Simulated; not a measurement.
# BN: O on a N site

What does O on a N site do to the electrons of BN (P6_3/mmc host)? The defect is relaxed in a supercell and its densities are compared with the perfect crystal's.

The COD entry's cell or inner coordinates are ideal or old and differ from later refinements, so a difference from it is no clean test against experiment.

Program: an electronic-structure code. Level of theory: DFT PBE, scalar-relativistic, plane waves, PAW. These are calculated values, not measurements.

**1. Starting point**

It takes space group P6_3/mmc (No. 194, hexagonal). The conventional cell has a = 2.498 Å, b = 2.498 Å, c = 6.636 Å, α = 90.00°, β = 90.00°, γ = 120.00°. B (site symmetry -6m2) has 3 N at 1.44 Å in its first shell of neighbours. Around N (site symmetry -6m2) lie 3 B at 1.44 Å.

Coordinates:

```
CELL_PARAMETERS angstrom
3.74736 -2.16354 -6.63570
3.74736 -2.16354 6.63570
-7.49472 -4.32708 0.00000
ATOMIC_POSITIONS crystal
B 0.70833 0.95833 0.83333
B 0.20833 0.45833 0.83333
B 0.37500 0.62500 0.66667
B 0.87500 0.12500 0.66667
B 0.04167 0.29167 0.50000
B 0.54167 0.79167 0.50000
B 0.70833 0.95833 0.33333
B 0.20833 0.45833 0.33333
B 0.37500 0.62500 0.16667
B 0.87500 0.12500 0.16667
B 0.04167 0.29167 0.00000
B 0.54167 0.79167 0.00000
B 0.62500 0.37500 0.83333
B 0.12500 0.87500 0.83333
B 0.29167 0.04167 0.66667
B 0.79167 0.54167 0.66667
B 0.95833 0.70833 0.50000
B 0.45833 0.20833 0.50000
B 0.62500 0.37500 0.33333
B 0.12500 0.87500 0.33333
B 0.29167 0.04167 0.16667
B 0.79167 0.54167 0.16667
B 0.95833 0.70833 0.00000
B 0.45833 0.20833 0.00000
N 0.45833 0.20833 0.83333
N 0.95833 0.70833 0.83333
N 0.12500 0.87500 0.66667
N 0.62500 0.37500 0.66667
N 0.79167 0.54167 0.50000
N 0.29167 0.04167 0.50000
N 0.45833 0.20833 0.33333
N 0.95833 0.70833 0.33333
N 0.12500 0.87500 0.16667
N 0.62500 0.37500 0.16667
N 0.79167 0.54167 0.00000
N 0.29167 0.04167 0.00000
N 0.87500 0.12500 0.83333
N 0.37500 0.62500 0.83333
N 0.54167 0.79167 0.66667
N 0.04167 0.29167 0.66667
N 0.20833 0.45833 0.50000
N 0.70833 0.95833 0.50000
N 0.87500 0.12500 0.33333
N 0.37500 0.62500 0.33333
N 0.54167 0.79167 0.16667
N 0.04167 0.29167 0.16667
N 0.20833 0.45833 0.00000
N 0.70833 0.95833 0.00000
```

The runs take a perfect supercell of 48 atoms; the defect goes to fractional position (0.458, 0.208, 0.833).

**2. The perfect supercell**

input.yaml reads:

```yaml
crystal:
  lattice:
    - [3.74736, -2.163539, -6.6357]
    - [3.74736, -2.163539, 6.6357]
    - [-7.49472, -4.327079, 0.0]
  atoms:
    - { symbol: B, position: [0.708334, 0.958333, 0.833333] }
    - { symbol: B, position: [0.208334, 0.458333, 0.833333] }
    - { symbol: B, position: [0.375, 0.625001, 0.666667] }
    - { symbol: B, position: [0.875, 0.125001, 0.666667] }
    - { symbol: B, position: [0.041667, 0.291667, 0.5] }
    - { symbol: B, position: [0.541667, 0.791667, 0.5] }
    - { symbol: B, position: [0.708334, 0.958333, 0.333333] }
    - { symbol: B, position: [0.208334, 0.458333, 0.333333] }
    - { symbol: B, position: [0.375, 0.625001, 0.166667] }
    - { symbol: B, position: [0.875, 0.125001, 0.166667] }
    - { symbol: B, position: [0.041667, 0.291667, 0.0] }
    - { symbol: B, position: [0.541667, 0.791667, 0.0] }
    - { symbol: B, position: [0.625, 0.374999, 0.833333] }
    - { symbol: B, position: [0.125, 0.874999, 0.833333] }
    - { symbol: B, position: [0.291666, 0.041667, 0.666667] }
    - { symbol: B, position: [0.791666, 0.541667, 0.666667] }
    - { symbol: B, position: [0.958333, 0.708333, 0.5] }
    - { symbol: B, position: [0.458333, 0.208333, 0.5] }
    - { symbol: B, position: [0.625, 0.374999, 0.333333] }
    - { symbol: B, position: [0.125, 0.874999, 0.333333] }
    - { symbol: B, position: [0.291666, 0.041667, 0.166667] }
    - { symbol: B, position: [0.791666, 0.541667, 0.166667] }
    - { symbol: B, position: [0.958333, 0.708333, 0.0] }
    - { symbol: B, position: [0.458333, 0.208333, 0.0] }
    - { symbol: "N", position: [0.458334, 0.208333, 0.833333] }
    - { symbol: "N", position: [0.958334, 0.708333, 0.833333] }
    - { symbol: "N", position: [0.125, 0.875001, 0.666667] }
    - { symbol: "N", position: [0.625, 0.375001, 0.666667] }
    - { symbol: "N", position: [0.791667, 0.541667, 0.5] }
    - { symbol: "N", position: [0.291667, 0.041667, 0.5] }
    - { symbol: "N", position: [0.458334, 0.208333, 0.333333] }
    - { symbol: "N", position: [0.958334, 0.708333, 0.333333] }
    - { symbol: "N", position: [0.125, 0.875001, 0.166667] }
    - { symbol: "N", position: [0.625, 0.375001, 0.166667] }
    - { symbol: "N", position: [0.791667, 0.541667, 0.0] }
    - { symbol: "N", position: [0.291667, 0.041667, 0.0] }
    - { symbol: "N", position: [0.875, 0.124999, 0.833333] }
    - { symbol: "N", position: [0.375, 0.624999, 0.833333] }
    - { symbol: "N", position: [0.541666, 0.791667, 0.666667] }
    - { symbol: "N", position: [0.041666, 0.291667, 0.666667] }
    - { symbol: "N", position: [0.208333, 0.458333, 0.5] }
    - { symbol: "N", position: [0.708333, 0.958333, 0.5] }
    - { symbol: "N", position: [0.875, 0.124999, 0.333333] }
    - { symbol: "N", position: [0.375, 0.624999, 0.333333] }
    - { symbol: "N", position: [0.541666, 0.791667, 0.166667] }
    - { symbol: "N", position: [0.041666, 0.291667, 0.166667] }
    - { symbol: "N", position: [0.208333, 0.458333, 0.0] }
    - { symbol: "N", position: [0.708333, 0.958333, 0.0] }
basis:
  ecutwfc: 420
  fft_grid_basis: typed
kpoints:
  mp_grid: { grid: [2, 2, 2] }
hamiltonian:
  xc: pbe
  pseudopotentials: { kind: paw }
scf:
  occupations: { method: gaussian, width: 0.05 }
output:
  forces: true
  stress: false
  eigenvalues: true
  bader: false
  write_density: true
  volumetric_format: npy
```

Started as:

```sh
> dft run input.yaml --threads 4 --pin off --max-ram 10240MiB --backend cpu --events-out ev --progress --plain --runs-dir out
```

Standard output, cut to the lines that bear on the results:

```text
Warning: the atoms were moved onto the symmetric positions of the space group found under crystal.symmetry.tolerance 1.0e-5 (fractional; no operation is sought that the atoms, as they stand in a round, miss by more than twice it, and no atom is moved by as much as it), and the run uses [...]
Warning: RAYON_NUM_THREADS=4 ignored (pool sized by the plan → 4); use --threads N
[...]
Pseudopotentials: kind: paw
Pseudopotential: B, paw, valence charge 3, recommended cutoff 420 eV (normal), B.paw
Pseudopotential: N, paw, valence charge 5, recommended cutoff 420 eV (normal), N.paw
Functional definition: PBE
[...]
Crystal: 48 atoms, lattice volume = 430.395 Å³
Basis set: ecut = 420 eV, 8413 PW (Γ), exchange–correlation on 108×108×120 points (8 copies of the dense FFT grid, shifted against one another)
[...]
SCF iter   1: F=—  HF=-13017.579839 eV  |F-HF|=—  |Δ(HF+E_count)|=         —  Δρ=1.44e-3  dr2=2.78e-3  ethr=1.77e-3  ⟨swp⟩=6.0  Hψ=3242  notcnv=0  defer=85
[...]
SCF iter   6: F=-13017.598964 eV  HF=-13017.598964 eV  |F-HF|=2.36e-8  |Δ(HF+E_count)|=   1.64e-6  Δρ=2.13e-6  dr2=1.02e-8  ethr=5.21e-11  ⟨swp⟩=6.4  Hψ=2414  notcnv=0
[...]
SCF converged after 6 iterations
Free energy (F): -13017.598964 eV
[...]
E sigma→0 (E₀):  -13017.598964 eV
Fermi energy:    6.941050 eV
[...]
--- Forces (eV/Å), atoms counted from 1 ---
  atom   1  B     -0.00021598     0.00012470     0.00000000
  atom   2  B     -0.00021598     0.00012470     0.00000000
  atom   3  B     -0.00021598     0.00012470    -0.00000000
  atom   4  B     -0.00021598     0.00012470     0.00000000
  atom   5  B     -0.00021598     0.00012470     0.00000000
  atom   6  B     -0.00021598     0.00012470     0.00000000
  atom   7  B     -0.00021598     0.00012470     0.00000000
  atom   8  B     -0.00021598     0.00012470    -0.00000000
[...]
--- Band table (eV; the first three rows and the last of 5) ---
[...]
```

Run time: 2 s. Hardware: 4 threads of Intel Xeon 6975P-C (Granite Rapids), shared host; peak memory 1.6 GiB.

**3. Relaxing the defect cell**

Atoms within 3.2 Å of the site are nudged at random by about 0.03 Å, and the nearest get small starting moments, so that symmetry and spin can break.

input.yaml, as its differences from that of step 2:

```diff
@@ -18,8 +18,8 @@
     - { symbol: B, position: [0.541667, 0.791667, 0.0] }
-    - { symbol: B, position: [0.625, 0.374999, 0.833333] }
-    - { symbol: B, position: [0.125, 0.874999, 0.833333] }
-    - { symbol: B, position: [0.291666, 0.041667, 0.666667] }
+    - { symbol: B, position: [0.6198209781, 0.3716137379, 0.8349050776], spin: 0.5 }
+    - { symbol: B, position: [0.1273780715, 0.8712155724, 0.8322404556] }
+    - { symbol: B, position: [0.2871455428, 0.0464136291, 0.6659775211], spin: 0.5 }
     - { symbol: B, position: [0.791666, 0.541667, 0.666667] }
     - { symbol: B, position: [0.958333, 0.708333, 0.5] }
-    - { symbol: B, position: [0.458333, 0.208333, 0.5] }
+    - { symbol: B, position: [0.4570742795, 0.2036909018, 0.5028416679] }
     - { symbol: B, position: [0.625, 0.374999, 0.333333] }
@@ -27,11 +27,11 @@
     - { symbol: B, position: [0.291666, 0.041667, 0.166667] }
-    - { symbol: B, position: [0.791666, 0.541667, 0.166667] }
+    - { symbol: B, position: [0.7945933797, 0.5453431843, 0.166468579] }
     - { symbol: B, position: [0.958333, 0.708333, 0.0] }
-    - { symbol: B, position: [0.458333, 0.208333, 0.0] }
-    - { symbol: "N", position: [0.458334, 0.208333, 0.833333] }
+    - { symbol: B, position: [0.4534083496, 0.2032536475, -0.0014186393], spin: 0.5 }
+    - { symbol: O, position: [0.454547367, 0.2014604802, 0.8347024264], spin: 0.5 }
     - { symbol: "N", position: [0.958334, 0.708333, 0.833333] }
-    - { symbol: "N", position: [0.125, 0.875001, 0.666667] }
-    - { symbol: "N", position: [0.625, 0.375001, 0.666667] }
+    - { symbol: "N", position: [0.1284303136, 0.8773142742, 0.6649165017] }
+    - { symbol: "N", position: [0.6266805246, 0.3760034882, 0.6678503658] }
     - { symbol: "N", position: [0.791667, 0.541667, 0.5] }
-    - { symbol: "N", position: [0.291667, 0.041667, 0.5] }
+    - { symbol: "N", position: [0.2954445163, 0.0465074238, 0.4996354667] }
     - { symbol: "N", position: [0.458334, 0.208333, 0.333333] }
@@ -39,5 +39,5 @@
     - { symbol: "N", position: [0.125, 0.875001, 0.166667] }
-    - { symbol: "N", position: [0.625, 0.375001, 0.166667] }
-    - { symbol: "N", position: [0.791667, 0.541667, 0.0] }
-    - { symbol: "N", position: [0.291667, 0.041667, 0.0] }
+    - { symbol: "N", position: [0.626033294, 0.3697909071, 0.1660323685] }
+    - { symbol: "N", position: [0.7964474841, 0.5481056434, 0.004228719] }
+    - { symbol: "N", position: [0.2946611749, 0.0392532991, -0.0029274073] }
     - { symbol: "N", position: [0.875, 0.124999, 0.833333] }
@@ -54,2 +54,4 @@
     - { symbol: "N", position: [0.708333, 0.958333, 0.0] }
+magnetization:
+  spin_polarized: true
 basis:
@@ -67,5 +69,10 @@
   stress: false
-  eigenvalues: true
+  eigenvalues: false
   bader: false
-  write_density: true
+  write_density: false
   volumetric_format: npy
+  populations: true
+relax:
+  adjacent_minimum: "off"
+  max_steps: 30
+  f_tol: 0.05
```

Started as:

```sh
> dft run input.yaml --threads 4 --pin off --max-ram 10240MiB --backend cpu --events-out ev --progress --plain --runs-dir out
```

Standard output:

```text
settings of this run that can trade accuracy for cost: output.eigenvalues: false. Do not mix this run's numbers with those of runs without the same settings; the input reference describes each key
Warning: RAYON_NUM_THREADS=4 ignored (pool sized by the plan → 4); use --threads N
Engine: dft, x86_64-unknown-linux-gnu
[... 2 set-up lines as earlier in the session ...]
Pseudopotential: O, paw, valence charge 6, recommended cutoff 420 eV (normal), O.paw
[... 2 set-up lines as earlier in the session ...]
  parameter kappa = 0.804
  parameter beta = 0.06672455060314922
  exchange = pbe_x(kappa = kappa, mu = beta*pi^2/3)
  correlation = pbe_c(beta = beta)
Crystal: 48 atoms, lattice volume = 430.395 Å³
Basis set: ecut = 420 eV, 8413 PW (Γ), exchange–correlation on 108×108×120 points (8 copies of the dense FFT grid, shifted against one another)
Bands: 146, of which v1, the nominal top of the filled ones, is band 97 counted from 1 (96 counted from 0)
Symmetry: 1 space group operations
Space group: P1 (ITA 1), of the structure as read, at distance tolerance 7.6e-5 Å
Magnetic group: BNS 1.1 (UNI 1), of the structure as read, at distance tolerance 7.6e-5 Å
k-points: 8
Non-local potential: B, projectors of the file, l = 0: 2, l = 1: 2, l = 2: 1
Non-local potential: O, projectors of the file, l = 0: 2, l = 1: 2, l = 2: 1
Non-local potential: N, projectors of the file, l = 0: 2, l = 1: 2, l = 2: 1
PAW form: soft (Blöchl's): semilocal exchange-correlation on the pseudo side does not see the compensation charge
PAW one-centre angular grid: B, 110 points (default); XC on 64 Gauss nodes
PAW one-centre angular grid: O, 110 points (default); XC on 64 Gauss nodes
PAW one-centre angular grid: N, 110 points (default); XC on 64 Gauss nodes
Starting moments: Σ|m| = 2 μB on 4 of 48 sites
Initial wavefunctions: pseudopotential atomic-orbital guess
Functional: x = pbe(κ = 0.804, μ = 0.2195149727645171), c = pbe(β = 0.06672455060314922)
SCF iter   1: F=—  HF=-13230.821073 eV  |F-HF|=—  |Δ(HF+E_count)|=         —  Δρ=7.45e-2 (↑7.45e-2 ↓7.37e-2)  dr2=9.87e1  dr2_m=3.97e-1  M=0.045 μB ∫|m|=0.263 μB  β_m=0.30  ethr=3.10e-3  ⟨swp⟩=6.0  Hψ=10393  notcnv=0  defer=247
preconditioner: auto → Kerker (q_TF=auto, 2.387 Å⁻¹)  [metal: Δε(μ)=0.017 eV  Ē_g=17.116 eV  σ=0.050 eV  W_gap=0.18  n_scr=94 (ndim 8)  ℏωp=24.9 eV  f_vac=0.000  D(μ)=8.62/eV (n_scr^D=46)]
spin=Collinear: Kerker preconditioning applied to the charge; magnetization (m = ρ↑ − ρ↓) channel mixes plain (no charge-response kernel on spin).
SCF iter   2: F=—  HF=-13212.177334 eV  |F-HF|=—  |Δ(HF+E_count)|=    1.86e1  Δρ=4.75e-2 (↑4.75e-2 ↓4.71e-2)  dr2=4.42e1  dr2_m=2.02e-1  M=0.046 μB ∫|m|=0.236 μB  β_m=0.30  ethr=3.10e-3  ⟨swp⟩=2.1  Hψ=4284  notcnv=0  defer=673
SCF iter   3: F=—  HF=-13199.091947 eV  |F-HF|=—  |Δ(HF+E_count)|=    1.31e1  Δρ=2.20e-2 (↑2.17e-2 ↓2.20e-2)  dr2=8.29e0  dr2_m=9.59e-2  M=0.175 μB ∫|m|=0.324 μB  β_m=0.30  ethr=3.10e-3  ⟨swp⟩=4.2  Hψ=4119  notcnv=0  defer=669
SCF iter   4: F=—  HF=-13196.370087 eV  |F-HF|=—  |Δ(HF+E_count)|=    2.72e0  Δρ=7.11e-3 (↑7.11e-3 ↓7.02e-3)  dr2=8.13e-1  dr2_m=4.60e-2  M=0.256 μB ∫|m|=0.373 μB  β_m=0.30  ethr=3.10e-3  ⟨swp⟩=3.6  Hψ=4316  notcnv=0  defer=680
SCF iter   5: F=—  HF=-13196.379901 eV  |F-HF|=—  |Δ(HF+E_count)|=   9.81e-3  Δρ=6.05e-3 (↑6.05e-3 ↓5.93e-3)  dr2=4.86e-1  dr2_m=2.42e-2  M=0.270 μB ∫|m|=0.375 μB  β_m=0.30  ethr=4.21e-4  ⟨swp⟩=2.3  Hψ=1764  notcnv=0  defer=680
SCF iter   6: F=—  HF=-13196.517762 eV  |F-HF|=—  |Δ(HF+E_count)|=   1.38e-1  Δρ=2.40e-3 (↑2.26e-3 ↓2.40e-3)  dr2=3.84e-2  dr2_m=1.25e-2  M=0.334 μB ∫|m|=0.417 μB  β_m=0.30  ethr=2.52e-4  ⟨swp⟩=3.1  Hψ=3583  notcnv=0  defer=680
SCF iter   7: F=—  HF=-13196.530626 eV  |F-HF|=—  |Δ(HF+E_count)|=   1.29e-2  Δρ=1.73e-3 (↑1.73e-3 ↓1.67e-3)  dr2=1.84e-2  dr2_m=6.75e-3  M=0.346 μB ∫|m|=0.430 μB  β_m=0.30  ethr=1.99e-5  ⟨swp⟩=2.3  Hψ=3561  notcnv=0  defer=681
[... 122 lines left out ...]
    - { symbol: B, position: [0.5725116428596767, 0.3222488676346489, 0.3338272079415481] }
    - { symbol: B, position: [0.07215836020007765, 0.8217959177752188, 0.3330036379963973] }
    - { symbol: B, position: [0.23901339288399953, -0.011258715898951999, 0.16694023970411742] }
    - { symbol: B, position: [0.7399163283559863, 0.4896436854808689, 0.16769619978225708] }
    - { symbol: B, position: [0.9060354801032986, 0.6555984761408893, 2.914121640185119e-5] }
    - { symbol: B, position: [0.40572025456394145, 0.15553564968495795, 0.0049294044659291825] }
    - { symbol: O, position: [0.406711066131574, 0.15645430969052238, 0.8334115196336431] }
    - { symbol: N, position: [0.9060247809445656, 0.6555298182504936, 0.8334197690099837] }
    - { symbol: N, position: [0.07418866074812092, 0.8238412432547532, 0.6677704666525025] }
    - { symbol: N, position: [0.572013382198086, 0.32158714336783767, 0.667184916255258] }
    - { symbol: N, position: [0.7396764289366744, 0.48926201751559084, 0.5002224841164878] }
    - { symbol: N, position: [0.2406074876121499, -0.009703700189873987, 0.5012636854654161] }
    - { symbol: N, position: [0.4063108393886, 0.15599263990940793, 0.33328335058974684] }
    - { symbol: N, position: [0.9064843924017989, 0.6561351256570296, 0.33358289292094967] }
    - { symbol: N, position: [0.0728702117872394, 0.8224828845739552, 0.1666369000706841] }
    - { symbol: N, position: [0.5727212043641566, 0.3225441664305061, 0.1656022175237337] }
    - { symbol: N, position: [0.7382374989467495, 0.487864956830882, -0.000339355783093076] }
    - { symbol: N, position: [0.23979866046474962, -0.010456064705174517, -0.0009151310583208824] }
    - { symbol: N, position: [0.9280847339519275, 0.17637801564536237, 0.8333279778750606] }
    - { symbol: N, position: [0.42653498148324887, 0.6779250363625056, 0.833324154705404] }
    - { symbol: N, position: [0.5919844348456259, 0.8458795415499977, 0.6667157901286854] }
    - { symbol: N, position: [0.09605112807232147, 0.34181307670286704, 0.6667172755130284] }
    - { symbol: N, position: [0.260463045271059, 0.5105935517901456, 0.5000022297835383] }
    - { symbol: N, position: [0.7607596213354861, 1.0102942976008766, 0.5000061307691247] }
    - { symbol: N, position: [0.9272816929768378, 0.17704638769133163, 0.3333299349476462] }
    - { symbol: N, position: [0.42718114972850735, 0.6771453640191643, 0.333330047478761] }
    - { symbol: N, position: [0.5937324837454545, 0.8439659846830119, 0.16665375958373135] }
    - { symbol: N, position: [0.09406248541248502, 0.3436298252658189, 0.16665449858113643] }
    - { symbol: N, position: [0.2625546513476674, 0.5085201000610463, -6.268085174113147e-5] }
    - { symbol: N, position: [0.758615553500989, 1.0124627328111855, -6.158418789553588e-5] }
--- Löwdin populations: 48 sites ---
  site symbol       q [e]    m [muB]
     0      B      2.6426     0.0000
     1      B      2.6426     0.0000
     2      B      2.6379     0.0000
     3      B      2.6379     0.0000
     4      B      2.6316     0.0000
     5      B      2.6317     0.0000
     6      B      2.6283     0.0000
     7      B      2.6283     0.0000
     8      B      2.6316     0.0000
     9      B      2.6317     0.0000
    10      B      2.6380     0.0000
    11      B      2.6379     0.0000
    12      B      2.5349     0.0000
    13      B      2.6226     0.0000
    14      B      2.5531     0.0000
    15      B      2.6101     0.0000
    16      B      2.6098     0.0000
    17      B      2.6198     0.0000
    18      B      2.6064     0.0000
    19      B      2.6064     0.0000
    20      B      2.6098     0.0000
    21      B      2.6198     0.0000
    22      B      2.6101     0.0000
    23      B      2.5531     0.0000
    24      O      6.2116    -0.0000
    25      N      5.3231    -0.0000
    26      N      5.3256    -0.0000
    27      N      5.3283    -0.0000
    28      N      5.3263    -0.0000
    29      N      5.3281    -0.0000
    30      N      5.3254    -0.0000
    31      N      5.3254    -0.0000
    32      N      5.3263    -0.0000
    33      N      5.3281    -0.0000
    34      N      5.3283    -0.0000
    35      N      5.3256    -0.0000
    36      N      5.3355    -0.0000
    37      N      5.3355    -0.0000
    38      N      5.3360    -0.0000
    39      N      5.3360    -0.0000
    40      N      5.3338    -0.0000
    41      N      5.3338    -0.0000
    42      N      5.3340    -0.0000
    43      N      5.3340    -0.0000
    44      N      5.3338    -0.0000
    45      N      5.3338    -0.0000
    46      N      5.3360    -0.0000
    47      N      5.3360    -0.0000
  spilling = 0.007272 (of n_electrons = 193.000000)
settings of this run that can trade accuracy for cost: output.eigenvalues: false. Do not mix this run's numbers with those of runs without the same settings; the input reference describes each key
```

Run time: 69 s. Hardware: 4 threads of Intel Xeon 6975P-C (Granite Rapids), shared host; peak memory 2.1 GiB.

| step | energy from step 1 (eV) | largest force component (eV/Å) |
| --- | --- | --- |
| 1 | 0.000 | 3.837 |
| 2 | -0.469 | 1.929 |
| 3 | -0.811 | 0.509 |
| 4 | -0.973 | 0.524 |
| 5 | -0.984 | 0.394 |
| 6 | -1.000 | 0.052 |
| 7 | -1.000 | 0.052 |
| 8 | -1.000 | 0.017 |

[end of part 1 of 4]
